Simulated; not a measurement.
**SnBi3: where the electrons are**

Aim: see in SnBi3 how the density differs from that of free atoms, which states sit where, how compression changes the bonding charge and how the density follows a moved atom. The geometry is as listed and is not relaxed.

Computed with an electronic-structure code (DFT r2SCAN, scalar-relativistic, plane waves, PAW, unless a step's input says otherwise).

**1. The structure to begin with**

It takes space group I4/mmm (No. 139, tetragonal). Conventional cell: a = 4.701 Å, b = 4.701 Å, c = 11.328 Å, α = 90.00°, β = 90.00°, γ = 90.00°. Sn (site symmetry 4/mmm) is surrounded by 12 Bi at 3.32 to 3.68 Å. Bi (site symmetry 4/mmm) has 4 Sn at 3.32 Å and 8 Bi at 3.68 Å as nearest neighbours. Bi (site symmetry -4m2) is surrounded by 8 Bi at 3.32 to 3.68 Å and 4 Sn at 3.68 Å.

Structure file:

```
Sn Bi
1.0
     4.70116    0.00000    0.00000
     0.00000    4.70116    0.00000
    -2.35058   -2.35058    5.66404
Sn Bi
1 3
Cartesian
  0.0000 0.0000 0.0000
  2.3506 2.3506 0.0000
  2.3506 0.0000 2.8320
  0.0000 2.3506 2.8320
```

The structure comes from the Materials Project (structure only).

**2. Self-consistent density**

input.yaml reads:

```yaml
crystal:
  lattice:
    - [4.701162, 0.0, 0.0]
    - [0.0, 4.701162, 0.0]
    - [-2.350581, -2.350581, 5.664045]
  atoms:
    - { symbol: Sn, position: [0.0, 0.0, 0.0] }
    - { symbol: Bi, position: [0.5, 0.5, 0.0] }
    - { symbol: Bi, position: [0.75, 0.25, 0.5] }
    - { symbol: Bi, position: [0.25, 0.75, 0.5] }
basis:
  ecutwfc: 500
  fft_grid_basis: typed
kpoints:
  mp_grid: { grid: [8, 8, 8] }
hamiltonian:
  xc: r2scan
  pseudopotentials: { kind: paw }
scf:
  occupations: { method: gaussian, width: 0.05 }
output:
  forces: true
  stress: true
  eigenvalues: true
  bader: true
  write_density: true
  volumetric_format: npy
  elf: true
```

Run with:

```sh
dft run input.yaml --threads 1 --pin off --max-ram 2560MiB --backend cpu --events-out ev --progress --plain --runs-dir out
```

The log of the run (excerpt; [...] marks lines left out):

```text
Warning: RAYON_NUM_THREADS=1 ignored (pool sized by the plan → 1); use --threads N
[...]
Pseudopotentials: kind: paw
Pseudopotential: Sn, paw, valence charge 14, recommended cutoff 500 eV (meta_gga), Sn.paw
Pseudopotential: Bi, paw, valence charge 15, recommended cutoff 500 eV (meta_gga), Bi.paw
Functional definition: r2SCAN
[...]
Crystal: 4 atoms, lattice volume = 125.181 Å³
Basis set: ecut = 500 eV, 3133 PW (Γ), exchange–correlation on 144×144×192 points (64 copies of the dense FFT grid, shifted against one another)
Bands: 36, of which v1, the nominal top of the filled ones, is band 30 counted from 1 (29 counted from 0)
Symmetry: 16 space group operations
Space group: I4/mmm (ITA 139), of the structure as read, at distance tolerance 5.0e-5 Å
k-points: 59 of 512
[...]
SCF iter   1: F=—  HF=-43270.719554 eV  |F-HF|=—  |Δ(HF+E_count)|=         —  Δρ=4.00e-3  dr2=2.31e-2  dr2_τ=7.39e-4  ethr=1.77e-3  ⟨swp⟩=7.5  Hψ=8864  notcnv=0  defer=2
[...]
SCF iter   7: F=-43270.736672 eV  HF=-43270.736672 eV  |F-HF|=3.55e-8  |Δ(HF+E_count)|=   2.71e-7  Δρ=5.77e-6  dr2=9.49e-8  dr2_τ=8.18e-10  ethr=1.69e-10  ⟨swp⟩=9.4  Hψ=11569  notcnv=0
[...]
SCF converged after 7 iterations
Free energy (F): -43270.736672 eV
[...]
E sigma→0 (E₀):  -43270.735735 eV
Entropy (-TS):   -0.001874 eV (-0.468 meV/atom)
Fermi energy:    11.004350 eV
[...]
--- Forces (eV/Å), atoms counted from 1 ---
  atom   1  Sn     0.00000000     0.00000000     0.00000000
  atom   2  Bi     0.00000000    -0.00000000     0.00000000
  atom   3  Bi     0.00000000     0.00000000     0.00000000
  atom   4  Bi    -0.00000000     0.00000000     0.00000000
[...]
--- Stress (GPa, compression-positive) ---
       -0.819894       0.000000       0.000000
        0.000000      -0.819894       0.000000
        0.000000       0.000000      -0.656163
  P = ⅓ Tr σ = -0.7653 GPa (-7.653 kbar)
--- Band table (eV; the first three rows and the last of 59) ---
[...]
--- Bader charges: 4 sites ---
  site symbol  charge [e]  shift [e]
     0     Sn      0.1239     0.0000
     1     Bi     -0.0744     0.0000
     2     Bi     -0.0247     0.0000
     3     Bi     -0.0247     0.0000
  estimated error of the sums over rays = 1.9e-4 e
```

It took 60 s on 1 thread of Arm Neoverse V2, shared host; peak memory 0.76 GiB.

**3. The fields of the base run**

Axes a, b and c in the maps are those of this run's conventional cell (a, b, c = 4.701, 4.701, 11.328 Å).

Density in a lattice plane of the grid's cell (edges 4.70 and 11.33 Å, at 0.000 of the third edge), which holds Sn and Bi.

Values in e/Å³, 12 rows by 6 columns:
```
 0.65  0.24  0.08  0.07  0.08  0.24
 0.06  0.09  0.32  0.94  0.32  0.09
 0.05  0.12  1.93  8.05  1.93  0.12
 0.06  0.09  0.32  0.94  0.32  0.09
 0.87  0.32  0.09  0.07  0.09  0.32
 8.25  1.97  0.13  0.05  0.13  1.97
 0.87  0.32  0.09  0.07  0.09  0.32
 0.06  0.09  0.32  0.94  0.32  0.09
 0.05  0.12  1.93  8.05  1.93  0.12
 0.06  0.09  0.32  0.94  0.32  0.09
 0.65  0.24  0.08  0.07  0.08  0.24
16.56  1.46  0.11  0.05  0.11  1.46
```
Columns run along the first of these edges and rows up along the second, over one cell in 6 and 12 even steps from the bottom left corner. Atoms in the plane (fractional): Sn at (0.00, 0.00), Bi at (0.00, 0.50), Bi at (0.50, 0.25), Bi at (0.50, 0.75).

ELF in the same plane.

Ten even steps from ' ' (0.00) to '@' (0.44):
```
::**####::..::####**
######====++====####
======##@@@@@@##====
..::##@@%%++%%@@##::
..--%%@@--++--@@%%--
..::##@@%%++%%@@##::
======##@@@@@@##====
@@%%##====++====##%%
++%%@@##::..::##@@%%
##--@@%%--..--%%@@--
++%%@@##::..::##@@%%
@@%%##====++====##%%
======##@@@@@@##====
..::##@@%%++%%@@##::
..--%%@@--++--@@%%--
..::##@@%%++%%@@##::
======##@@@@@@##====
######====++====####
::**####::..::####**
  ..##%%::..::%%##..
```
Columns run along the first of these edges and rows up along the second, over one cell in 10 and 20 even steps from the bottom left corner. Atoms in the plane (fractional): Sn at (0.00, 0.00), Bi at (0.00, 0.50), Bi at (0.50, 0.25), Bi at (0.50, 0.75).

Both are smooth fields of the valence electrons: close to the nuclei they are not physical.

The reference for the deformation density is the superposition of neutral spherical atoms (taken from a run stopped after its first cycle, not shown).

Deformation density: the crystal less neutral atoms. These are valence pseudo-densities (PAW): inside the atomic spheres they are not the true ones.

Deformation density in a lattice plane of the grid's cell (edges 4.70 and 4.70 Å, at 0.000 of the third edge), which holds Sn and Bi.

Ten even steps from '0' (-17.54 × 10⁻³ e/Å³) to '9' (52.83 × 10⁻³ e/Å³):
```
874100122222122222100147
331012333222222233321013
000124444322222344442100
001245554322122345554210
112355654321112345655321
223445554210001245554432
222344432111111123444322
222233321123332112333222
122222100233333200122222
112221100233233200112221
122222100233333200122222
222233321123332112333222
222344432111111123444322
223445554210001245554432
112355654321112345655321
001245554322122345554210
000124444322222344442100
331012333222222233321013
874100122222122222100147
985100122221112222100158
```
Columns run along the first of these edges and rows up along the second, over one cell in 24 and 20 even steps from the bottom left corner. Atoms in the plane (fractional): Sn at (0.00, 0.00), Bi at (0.50, 0.50).

Where does charge go when the atoms form this crystal?

Bi–Sn (3.32 Å): Δρ is +0.03 e/Å³ at the midpoint.
Bi–Bi (3.32 Å): Δρ is +0.02 e/Å³ at the midpoint.
Outside the cores the largest gain is 0.03 e/Å³, 1.7 Å from a Bi nucleus, and the largest loss 0.03 e/Å³, at the edge of the Bi core regions.
In all about 0.10 e an atom is rearranged against the free atoms.
Bader charges: Sn +0.12 and Bi −0.04 e.

**4. Energy-resolved densities and projections**

The windows are set from the levels of the base run, in eV from its Fermi level.

Changes to input.yaml since step 2:

```diff
@@ -20,9 +20,28 @@
   occupations: { method: gaussian, width: 0.05 }
+  n_extra_bands: 6
 output:
   forces: true
-  stress: true
+  stress: false
   eigenvalues: true
-  bader: true
-  write_density: true
+  bader: false
+  write_density: false
   volumetric_format: npy
-  elf: true
+  band_densities:
+    - { e_range: [-0.25, 0.25] }
+    - { e_range: [-1.2, 0.0] }
+    - { e_range: [0.0, 1.2] }
+    - { e_range: [-5.4, -3.59] }
+    - { e_range: [-3.59, -1.79] }
+    - { e_range: [-7.79, -5.91] }
+    - { e_range: [-13.76, -9.21] }
+  dos:
+    e_range: [-30, 8]
+    de: 0.02
+    method: { smearing: { sigma: 0.03, scheme: gaussian } }
+    projected: { site_lists: { Bi: [Bi], Sn: [Sn] } }
+checkpoint:
+  read: start.run
+  write: ck
+  compress: false
+  write_wavefunctions: false
+  write_every: 100000
```

Run with:

```sh
dft run input.yaml --threads 1 --pin off --max-ram 2560MiB --backend cpu --events-out ev --progress --plain --runs-dir out
```

The log of the run (excerpt; [...] marks lines left out):

```text
Warning: RAYON_NUM_THREADS=1 ignored (pool sized by the plan → 1); use --threads N
scf.n_extra_bands = 6 over 30 filled bands (N_el = 59.0): the run solves 36 bands
[...]
Pseudopotentials: kind: paw
Pseudopotential: Sn, paw, valence charge 14, recommended cutoff 500 eV (meta_gga), Sn.paw
Pseudopotential: Bi, paw, valence charge 15, recommended cutoff 500 eV (meta_gga), Bi.paw
Functional definition: r2SCAN
[...]
Crystal: 4 atoms, lattice volume = 125.181 Å³
Basis set: ecut = 500 eV, 3133 PW (Γ), exchange–correlation on 144×144×192 points (64 copies of the dense FFT grid, shifted against one another)
Bands: 36, of which v1, the nominal top of the filled ones, is band 30 counted from 1 (29 counted from 0)
Symmetry: 16 space group operations
Space group: I4/mmm (ITA 139), of the structure as read, at distance tolerance 5.0e-5 Å
k-points: 59 of 512
[...]
--- Forces (eV/Å), atoms counted from 1 ---
  atom   1  Sn     0.00000000     0.00000000     0.00000000
  atom   2  Bi     0.00000000     0.00000000     0.00000000
  atom   3  Bi    -0.00000000     0.00000000    -0.00000000
  atom   4  Bi     0.00000000     0.00000000    -0.00000000
[...]
--- Band table (eV; the first three rows and the last of 59) ---
[...]
--- Band densities, each state counted as filled ---
  window                                       electrons  max residual (eV)  cut levels
  e_range: [-0.25, 0.25]                        0.992188             3.8e-4           0
  e_range: [-1.2, 0]                            2.691406             2.2e-6           0
  e_range: [0, 1.2]                             3.421875             4.5e-4           0
  e_range: [-5.4, -3.59]                        2.636719             1.9e-6           0
  e_range: [-3.59, -1.79]                       4.460938             1.9e-6           0
  e_range: [-7.79, -5.91]                       2.000000             2.3e-6           0
  e_range: [-13.76, -9.21]                      6.000000             2.3e-6           0
```

It took 37 s on 1 thread of Arm Neoverse V2, shared host; peak memory 0.76 GiB.

```
window (eV from the Fermi level)                                  what it holds  electrons a cell                        main Löwdin character
                −13.8 to −9.2 eV                      a separate group of bands              6.00                Bi 6s (85 %) and Bi 6p (10 %)
                 −7.8 to −5.9 eV                      a separate group of bands              2.00  Sn 5s (65 %), Bi 6p (20 %) and Bi 6s (10 %)
                 −5.4 to −3.6 eV   the lower third of the occupied valence band              2.64                Bi 6p (80 %) and Sn 5p (15 %)
                 −3.6 to −1.8 eV  the middle third of the occupied valence band              4.46                Bi 6p (70 %) and Sn 5p (20 %)
                  −1.2 to 0.0 eV   the filled states just under the Fermi level              2.69                Bi 6p (75 %) and Sn 5p (15 %)
               −0.25 to +0.25 eV                  the states at the Fermi level              0.99                Bi 6p (75 %) and Sn 5p (15 %)
                  0.0 to +1.2 eV     the empty states just over the Fermi level              3.42                Bi 6p (75 %) and Sn 5p (20 %)
```

Density of the states at the Fermi level, scaled to one electron a cell, in a lattice plane of the grid's cell (edges 4.70 and 4.70 Å, at 0.000 of the third edge), which holds Sn and Bi.

Ten even steps from ' ' (2.57 × 10⁻³ per Å³) to '@' (16.58 × 10⁻³ per Å³):
```
--------==++==--....          ....--==++==------
------==++++==--::..............::--==++++==----
----==++**++==----::::::::::::::----==++**++==--
++++++++++++========++++++++++========++++++++++
============++++**####%%%%%%####**++++==========
::::::----==**##%%@@@@@@%%@@@@@@%%##**==----::::
......::--++##%%@@@@##++==++##@@@@%%##++--::....
    ..::--++##@@%%++----==----++%%@@##++--::..  
      ..--++%%@@**--==##%%##==--**@@%%++--..    
      ..--++%%%%++--**%%##%%**--++%%%%++--..    
      ..--++%%@@**--==##%%##==--**@@%%++--..    
    ..::--++##@@%%++----==----++%%@@##++--::..  
......::--++##%%@@@@##++==++##@@@@%%##++--::....
::::::----==**##%%@@@@@@%%@@@@@@%%##**==----::::
============++++**####%%%%%%####**++++==========
++++++++++++========++++++++++========++++++++++
----==++**++==----::::::::::::::----==++**++==--
------==++++==--::..............::--==++++==----
--------==++==--....          ....--==++==------
--==--::==++==::..              ..::==++==::--==
```
Columns run along the first of these edges and rows up along the second, over one cell in 24 and 20 even steps from the bottom left corner. Atoms in the plane (fractional): Sn at (0.00, 0.00), Bi at (0.50, 0.50).

Projected on a minimal set of atomic orbitals (Löwdin), they are Bi 6p (75 %) and Sn 5p (15 %). In space (atomic cells sized by Bader volumes) the density divides as Bi about 80 % and Sn about 20 %. The states are spread widely through the cell.

**5. The cell at 90 % of its volume**

Fractional coordinates and the k mesh are kept.

Changes to input.yaml since step 2:

```diff
@@ -2,5 +2,5 @@
   lattice:
-    - [4.701162, 0.0, 0.0]
-    - [0.0, 4.701162, 0.0]
-    - [-2.350581, -2.350581, 5.664045]
+    - [4.5389220063, 0.0, 0.0]
+    - [0.0, 4.5389220063, 0.0]
+    - [-2.2694610032, -2.2694610032, 5.4685753214]
   atoms:
```

Run with:

```sh
dft run input.yaml --threads 1 --pin off --max-ram 2560MiB --backend cpu --events-out ev --progress --plain --runs-dir out
```

The log of the run (excerpt; [...] marks lines left out):

```text
Warning: RAYON_NUM_THREADS=1 ignored (pool sized by the plan → 1); use --threads N
[...]
Pseudopotentials: kind: paw
Pseudopotential: Sn, paw, valence charge 14, recommended cutoff 500 eV (meta_gga), Sn.paw
Pseudopotential: Bi, paw, valence charge 15, recommended cutoff 500 eV (meta_gga), Bi.paw
Functional definition: r2SCAN
[...]
Crystal: 4 atoms, lattice volume = 112.663 Å³
Basis set: ecut = 500 eV, 2871 PW (Γ), exchange–correlation on 144×144×192 points (64 copies of the dense FFT grid, shifted against one another)
Bands: 36, of which v1, the nominal top of the filled ones, is band 30 counted from 1 (29 counted from 0)
Symmetry: 16 space group operations
Space group: I4/mmm (ITA 139), of the structure as read, at distance tolerance 4.8e-5 Å
k-points: 59 of 512
[...]
SCF converged after 6 iterations
Free energy (F): -43270.560353 eV
[...]
E sigma→0 (E₀):  -43270.559046 eV
Entropy (-TS):   -0.002614 eV (-0.654 meV/atom)
Fermi energy:    12.757582 eV
[...]
--- Forces (eV/Å), atoms counted from 1 ---
  atom   1  Sn     0.00000000    -0.00000000     0.00000000
  atom   2  Bi    -0.00000000     0.00000000     0.00000000
  atom   3  Bi    -0.00000000     0.00000000     0.00000000
  atom   4  Bi     0.00000000    -0.00000000    -0.00000000
[...]
--- Stress (GPa, compression-positive) ---
        6.252955       0.000000       0.000000
        0.000000       6.252955       0.000000
        0.000000       0.000000       5.024206
  P = ⅓ Tr σ = 5.8434 GPa (58.434 kbar)
--- Band table (eV; the first three rows and the last of 59) ---
[...]
--- Bader charges: 4 sites ---
  site symbol  charge [e]  shift [e]
     0     Sn      0.1012     0.0000
     1     Bi     -0.0666     0.0000
     2     Bi     -0.0173     0.0000
     3     Bi     -0.0173     0.0000
  estimated error of the sums over rays = 2.1e-4 e
```

Run time: 51 s. Hardware: 1 thread of Arm Neoverse V2, shared host; peak memory 0.75 GiB.

Deformation density at this volume.

Deformation density in a lattice plane of the grid's cell (edges 4.54 and 4.54 Å, at 0.000 of the third edge), which holds Sn and Bi.

Ten even steps from '0' (-19.80 × 10⁻³ e/Å³) to '9' (62.68 × 10⁻³ e/Å³):
```
874101222211111222210147
331012333221112233321013
000124444322122344442100
001345554322122345554310
112355654321112345655321
223445554210001245554432
222344432111111123444322
122233221122222112233222
111222100133233100122211
111111100232123200111111
111222100133233100122211
122233221122222112233222
222344432111111123444322
223445554210001245554432
112355654321112345655321
001345554322122345554310
000124444322122344442100
331012333221112233321013
874101222211111222210147
985100122211111222100158
```
Columns run along the first of these edges and rows up along the second, over one cell in 24 and 20 even steps from the bottom left corner. Atoms in the plane (fractional): Sn at (0.00, 0.00), Bi at (0.50, 0.50).

Where does charge go when the atoms form this crystal?

Bi–Sn (3.21 Å): Δρ is +0.03 e/Å³ at the midpoint.
Bi–Bi (3.21 Å): Δρ is +0.03 e/Å³ at the midpoint.
Bi–Bi (3.55 Å): Δρ is about zero at the midpoint.
Outside the cores the largest gain is 0.03 e/Å³, 1.5 Å from a Sn nucleus, and the largest loss 0.03 e/Å³, at the edge of the Sn core regions.
The rearranged charge, half the integral of |Δρ|, is about 0.10 e an atom.
Bader charges: Sn +0.10 and Bi −0.03 e.

**6. Moving Bi4 by 0.15 Å**

The shift is (0.000, 0.150, 0.000) Å; all periodic copies of the atom move with it.

Changes to input.yaml since step 2:

```diff
@@ -9,3 +9,3 @@
     - { symbol: Bi, position: [0.75, 0.25, 0.5] }
-    - { symbol: Bi, position: [0.25, 0.75, 0.5] }
+    - { symbol: Bi, position: [0.25, 0.7819070051, 0.5] }
 basis:
@@ -27,2 +27 @@
   volumetric_format: npy
-  elf: true
```

Run with:

```sh
dft run input.yaml --threads 1 --pin off --max-ram 2560MiB --backend cpu --events-out ev --progress --plain --runs-dir out
```

The log of the run (excerpt; [...] marks lines left out):

```text
Warning: RAYON_NUM_THREADS=1 ignored (pool sized by the plan → 1); use --threads N
[...]
Pseudopotentials: kind: paw
Pseudopotential: Sn, paw, valence charge 14, recommended cutoff 500 eV (meta_gga), Sn.paw
Pseudopotential: Bi, paw, valence charge 15, recommended cutoff 500 eV (meta_gga), Bi.paw
Functional definition: r2SCAN
[...]
Crystal: 4 atoms, lattice volume = 125.181 Å³
Basis set: ecut = 500 eV, 3133 PW (Γ), exchange–correlation on 144×144×192 points (64 copies of the dense FFT grid, shifted against one another)
Bands: 36, of which v1, the nominal top of the filled ones, is band 30 counted from 1 (29 counted from 0)
Symmetry: 2 space group operations
Space group: Cm (ITA 8), of the structure as read, at distance tolerance 5.0e-5 Å
k-points: 150 of 512 (time reversal used)
[...]
SCF converged after 7 iterations
Free energy (F): -43270.738357 eV
[...]
E sigma→0 (E₀):  -43270.737000 eV
Entropy (-TS):   -0.002713 eV (-0.678 meV/atom)
Fermi energy:    10.971280 eV
[...]
--- Forces (eV/Å), atoms counted from 1 ---
  atom   1  Sn     0.00000000    -0.04770184    -0.01131559
  atom   2  Bi     0.00000000    -0.07832264     0.01012745
  atom   3  Bi     0.00000000     0.10488420     0.00585334
  atom   4  Bi     0.00000000     0.02116082    -0.00466237
[...]
--- Stress (GPa, compression-positive) ---
       -0.513085       0.000000       0.000000
        0.000000      -0.616497      -0.108090
        0.000000      -0.108090      -0.535967
  P = ⅓ Tr σ = -0.5552 GPa (-5.552 kbar)
--- Band table (eV; the first three rows and the last of 150) ---
[...]
--- Bader charges: 4 sites ---
  site symbol  charge [e]  shift [e]
     0     Sn      0.1227     0.0000
     1     Bi     -0.0805     0.0000
     2     Bi     -0.0205     0.0000
     3     Bi     -0.0217     0.0000
  estimated error of the sums over rays = 2.4e-4 e
```

It took 2.8 min on 1 thread of Arm Neoverse V2, shared host; peak memory 0.95 GiB.

Change of the density less the rigid motion of the neutral atom's own density.

About 0.10 e is rearranged in the cell. The largest gain outside the cores, 0.01 e/Å³, lies 1.1 Å from a Bi nucleus, and the largest loss, 0.01 e/Å³, at the edge of the Bi core regions.

The force on it changes by 0.02 eV/Å along the move, in its direction: the position is unstable to this sublattice shift.

**7. Results**

```
                          quantity                                                           value
                   gap on the mesh                                                    none (metal)
                          pressure                                                        -0.8 GPa
                     Bader charges                                   Sn +0.12, Bi -0.07 to -0.03 e
     the states at the Fermi level                                   Bi 6p (75 %) and Sn 5p (15 %)
                    at 90 % volume  5.8 GPa, gap none (metal), Bader Sn +0.10, Bi -0.07 to -0.02 e
stiffness against the shift of Bi4                                                      -0.1 eV/Å²
```

In words: Bi–Sn (3.32 Å): Δρ is +0.03 e/Å³ at the midpoint. Bi–Bi (3.32 Å): Δρ is +0.02 e/Å³ at the midpoint. Spin-orbit coupling is left out for Bi.
